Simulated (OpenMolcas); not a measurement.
**Ag⁵⁺ among point charges: CASSCF and CASPT2 levels and susceptibility**

Aim: the splitting of the states of Ag⁵⁺ in the field of 6 point charges, its lowest levels with spin-orbit coupling and its magnetic susceptibility.

Program: OpenMolcas 26.06. Level of theory: state-averaged CASSCF and CASPT2, spin-orbit coupling by RASSI with atomic mean-field integrals. These are calculated values, not measurements, unless marked.

### Step 1. What is computed

```
Species                           : Ag⁵⁺ (silver, Z = 47, 42 electrons)
Basis                             : ANO-RCC-VDZP [6s5p3d1f], 43 functions
Scalar Hamiltonian                : DKH2, point nucleus
Inactive shells                   : 1s 2s 2p 3s 3p 3d 4s 4p
Active space                      : 6 electrons in 5 orbitals (4d)
Some configurations of this space : 4d6
Orbitals                          : optimised for each spin and parity, averaged over all roots
```

The outer shells:

4d6
```
4d [↑↓][↑ ][↑ ][↑ ][↑ ]
```

The ion sits among 6 point charges of -1.36 e arranged as a tetragonal octahedron (D4h), 2.23 Å from the ion, with the axial distance 2.609 Å.

Each step is its own input file, run in one work folder so that later steps find the files of earlier ones. Labels, J, g values, rates, χT and fits are worked out afterwards by a script from the matrices that RASSI stores. The input lists half of the charges; inversion (Group=XYZ) makes the rest.

### Step 2. One- and two-electron integrals

a.inp

```
&GATEWAY
Coord
1

Ag 0.0 0.0 0.0
Basis=ANO-RCC-VDZP
Group=XYZ
NoMove
AngMom=0.0 0.0 0.0
AMFI
XField
3 Angstrom 0
2.230000 0.000000 0.000000 -1.360000
0.000000 2.230000 0.000000 -1.360000
0.000000 0.000000 2.609100 -1.360000
&SEWARD
```

On the command line:

```bash
> OMP_NUM_THREADS=1 MOLCAS_MEM=1689 MOLCAS_PROJECT=a pymolcas a.inp > a.log
```

Output:

```text
Basis set label: AG.ANO-RCC...6S5P3D1F.

      Electronic valence basis set:
      ------------------
      Associated Effective Charge  47.000000 au
      Associated Actual Charge     47.000000 au
      Nuclear Model: Point charge

      Shell  nPrim  nBasis  Cartesian Spherical Contaminant
         s      21       6        X
         p      18       5        X
         d      13       3                 X
         f       6       1                 X
                  Relativistic Douglas-Kroll-Hess integrals:
                    - DKH order of Hamiltonian: 2
                    - DKH order of Properties : 0
                  Atomic mean-field integrals
```

### Step 3. CASSCF: quintets of even parity, 5 roots

a.inp

```
&RASSCF
FileOrb=start.orb
Symmetry=1
Spin=5
nActEl=6 0 0
Inactive=9 9
Ras2=5 0
CIRoot=5 5 1
SDav=5
CIMx=300
Iter=120 100
PrWF=0.3
OrbListing=Nothing
MaxOrb=0
>>> COPY $Project.JobIph JOB001
```

start.orb holds the contracted functions of the basis, ordered by shell, or the orbitals of the step before.

Output (excerpt; [...] marks lines left out):

```text
[...]
      Number of active orbitals                  5
[...]
      Spin quantum number                      2.0
[...]
      Active orbitals                            5   0
[...]
      Number of CSFs                             5
      Number of root(s) required                 5
[...]
      Convergence after  7 iterations
[...]
      Natural orbitals and occupation numbers for root  1
      sym 1:   1.000000   1.000000   2.000000   1.000000   1.000000
      Natural orbitals and occupation numbers for root  2
      sym 1:   1.000000   2.000000   1.000000   1.000000   1.000000
      Natural orbitals and occupation numbers for root  3
      sym 1:   1.000000   1.000000   2.000000   1.000000   1.000000
::    RASSCF root number  1 Total energy:  -5314.67980713
::    RASSCF root number  2 Total energy:  -5314.67980713
::    RASSCF root number  3 Total energy:  -5314.67676093
::    RASSCF root number  4 Total energy:  -5314.67186490
::    RASSCF root number  5 Total energy:  -5314.66302217
```

### Step 4. CASSCF: triplets of even parity, 45 roots

a.inp

```
&RASSCF
FileOrb=start.orb
Symmetry=1
Spin=3
nActEl=6 0 0
Inactive=9 9
Ras2=5 0
CIRoot=45 45 1
SDav=45
CIMx=300
Iter=120 100
PrWF=0.3
OrbListing=Nothing
MaxOrb=0
>>> COPY $Project.JobIph JOB002
```

On the command line:

```bash
> OMP_NUM_THREADS=1 MOLCAS_MEM=1689 MOLCAS_PROJECT=a pymolcas a.inp > a.log
```

Output (excerpt; [...] marks lines left out):

```text
[...]
      Number of active orbitals                  5
[...]
      Spin quantum number                      1.0
[...]
      Active orbitals                            5   0
[...]
      Number of CSFs                            45
      Number of root(s) required                45
[...]
      Convergence after  7 iterations
[...]
      Natural orbitals and occupation numbers for root  1
      sym 1:   1.465423   1.302910   1.031397   1.664890   0.535381
      Natural orbitals and occupation numbers for root  2
      sym 1:   1.664890   1.465423   1.031397   1.302910   0.535381
      Natural orbitals and occupation numbers for root  3
      sym 1:   1.488429   1.375910   0.954366   1.375910   0.805386
::    RASSCF root number  1 Total energy:  -5314.57771453
::    RASSCF root number  2 Total energy:  -5314.57771453
::    RASSCF root number  3 Total energy:  -5314.57445501
[...]
::    RASSCF root number 27 Total energy:  -5314.54111841
::    RASSCF root number 28 Total energy:  -5314.54111841
::    RASSCF root number 29 Total energy:  -5314.54087438
::    RASSCF root number 30 Total energy:  -5314.54048566
```

### Step 5. Reference wave functions, singlets of even parity, 50 roots

a.inp

```
&RASSCF
FileOrb=start.orb
Symmetry=1
Spin=1
nActEl=6 0 0
Inactive=9 9
Ras2=5 0
CIRoot=50 50 1
SDav=50
CIMx=300
Iter=120 100
PrWF=0.3
OrbListing=Nothing
MaxOrb=0
>>> COPY $Project.JobIph JOB003
```

Output (excerpt; [...] marks lines left out):

```text
[...]
      Number of active orbitals                  5
[...]
      Spin quantum number                      0.0
[...]
      Active orbitals                            5   0
[...]
      Number of CSFs                            50
      Number of root(s) required                50
[...]
      Convergence after  7 iterations
[...]
      Natural orbitals and occupation numbers for root  1
      sym 1:   1.801180   0.342209   1.771374   1.801180   0.284056
      Natural orbitals and occupation numbers for root  2
      sym 1:   1.809496   0.994884   1.611496   1.164079   0.420045
      Natural orbitals and occupation numbers for root  3
      sym 1:   1.809496   1.164079   1.611496   0.994884   0.420045
::    RASSCF root number  1 Total energy:  -5314.52867339
::    RASSCF root number  2 Total energy:  -5314.52668851
::    RASSCF root number  3 Total energy:  -5314.52668851
[...]
::    RASSCF root number 27 Total energy:  -5314.47175866
::    RASSCF root number 28 Total energy:  -5314.46315660
::    RASSCF root number 29 Total energy:  -5314.45013255
::    RASSCF root number 30 Total energy:  -5314.45013255
```

### Step 6. RASSI: spin-orbit coupling between the states

a.inp

```
&RASSI
NrOfJobIphs=3 5 45 50
1 2 3 4 5
1 2 3 4 5 6 7 8 9 10 11 12 13 14 15 16 17 18 19 20 21 22 23 24 25 26 27
28 29 30 31 32 33 34 35 36 37 38 39 40 41 42 43 44 45
1 2 3 4 5 6 7 8 9 10 11 12 13 14 15 16 17 18 19 20 21 22 23 24 25 26 27
28 29 30 31 32 33 34 35 36 37 38 39 40 41 42 43 44 45 46 47 48 49 50
IphNames
JOB001
JOB002
JOB003
EJob
SpinOrbit
DIPRint=1.0
SOCoupling=1000.0
Subsets=2
Property=9
'ANGMOM' 1 'ANGMOM' 2 'ANGMOM' 3 'MLTPL  1' 1 'MLTPL  1' 2 'MLTPL  1' 3
'AMFI' 1 'AMFI' 2 'AMFI' 3
SOProperty=3
'ANGMOM' 1 'ANGMOM' 2 'ANGMOM' 3
```

On the command line:

```bash
> OMP_NUM_THREADS=1 MOLCAS_MEM=1689 MOLCAS_PROJECT=a pymolcas a.inp > a.log
```

Output (excerpt; [...] marks lines left out):

```text
SPIN-FREE ENERGIES:
  (Shifted by EMIN (a.u.) =      -5314.6798071318)
 SF State       Relative EMIN(au)   Rel lowest level(eV)    D:o, cm**(-1)      L_eff
     1             0.0000000000        0.0000000000              0.0000         2.0
     2             0.0000000000        0.0000000000              0.0000         2.0
     3             0.0030462013        0.0828913606            668.5639         2.0
     4             0.0079422354        0.2161192346           1743.1192         2.0
     5             0.0167849601        0.4567420317           3683.8729         2.0
     6             0.1020926027        2.7780812449          22406.7363         4.8
     7             0.1020926027        2.7780812449          22406.7363         4.8
     8             0.1053521173        2.8667771565          23122.1171         4.9
     9             0.1059820773        2.8839192392          23260.3773         4.9
    10             0.1065815804        2.9002325521          23391.9531         4.9
[...]
Eigenvalues of complex Hamiltonian:
   -----------------------------------
  (Shifted by EMIN (a.u.) =      -5314.6798071318)
 SO State       Relative EMIN(au)   Rel lowest level(eV)    D:o, cm**(-1)     J-value
     1            -0.0130708319        0.0000000000              0.0000         4.0
     2            -0.0129995194        0.0019405140             15.6513         3.8
     3            -0.0129995194        0.0019405140             15.6513         3.8
     4            -0.0128060831        0.0072041820             58.1056         3.5
     5            -0.0122305729        0.0228646136            184.4155         3.4
     6            -0.0111119659        0.0533034598            429.9214         2.7
     7            -0.0111119659        0.0533034598            429.9214         2.7
     8            -0.0036666232        0.2559015553           2063.9852         1.7
     9            -0.0034635311        0.2614279747           2108.5588         1.6
    10            -0.0005212210        0.3414923092           2754.3212         2.8
    11            -0.0001163728        0.3525087918           2843.1751         2.7
[...]
```

These steps: 19 s of run time, 1 thread of Arm Neoverse V2, shared host.

States without spin-orbit coupling:

```
state  degeneracy  E (cm-1)  free-ion L (%)
   5E           2         0         D (100)
  5A1           1       669         D (100)
  5B2           1      1743         D (100)
  5B1           1      3684         D (100)
   3E           2     22407          H (91)
  3A2           1     23122          H (94)
  3B2           1     23260          H (91)
   3E           2     23392          H (95)
  3A2           1     23694          H (77)
   3E           2     24028          H (81)
  3A1           1     24032          H (97)
  3B1           1     24348          H (91)
   3E           2     26119          P (59)
  3B2           1     26804          F (75)
  3A2           1     26846          P (89)
   3E           2     27441          F (74)
  3B1           1     27589          F (91)
  3A2           1     27771          F (78)
   3E           2     27772          F (65)
  3B2           1     29047          G (76)
   3E           2     29081          G (87)
  3A1           1     29486         G (100)
  3B1           1     30116          G (83)
   3E           2     30439          G (78)
```

With spin-orbit coupling:

```tsv
E (cm-1)	Degeneracy	Label	2S+1	g
0.0	1	A1	5	
15.7	2	E	5	0.00 0.00 2.78
58.1	1	B2	5	
184.4	1	B1	5	
429.9	2	E	5	0.00 0.00 9.33
2064	1	A2	5	
2109	1	A1	5	
2754	1	A2	5	
2843	2	E	5	0.00 0.00 4.02
3484	1	B2	5	
3684	1	B1	5	
3993	2	E	5	0.00 0.00 6.39
4772	1	B2	5	
4822	2	E	5	0.00 0.00 3.50
4871	1	A1	5	
6346	1	B1	5	
6790	2	E	5	0.00 0.00 0.55
7482	1	A2	5	
7498	1	A1	5	
22706	1	A1	3	
22738	1	B1	3	
22877	2	E	3	0.00 0.00 1.28
23338	1	B2	3	
23835	1	B1	3
```

The table of states holds 24 of 76 computed; the rest, higher up, is left out. Principal g values are given for doublets only; a zero marks a field direction without first-order Zeeman splitting.

Powder χT (cm³ K/mol): 0.97 at 2 K, 2.35 at 5 K, 3.72 at 10 K, 4.46 at 20 K, 4.88 at 50 K, 5.09 at 100 K, 5.20 at 150 K, 5.27 at 200 K, 5.32 at 250 K, 5.34 at 300 K.

Orbitals of the lowest block (energies include the constant potential of the surroundings):

```
shell     space  energy (hartree)  mean occupation  ⟨r²⟩ (bohr²)
   1s  inactive         -942.9650            2.000       0.00127
   2s  inactive         -142.8763            2.000        0.0213
   2p  inactive         -128.1003            6.000        0.0169
   3s  inactive          -28.3679            2.000         0.154
   3p  inactive          -23.3769            6.000         0.155
   3d  inactive          -15.4785           10.000         0.141
   4s  inactive           -5.1611            2.000         0.939
   4p  inactive           -3.5744            6.000          1.07
   4d      RAS2                              6.000          1.58
```

(Part 1 of 2 ends here.)
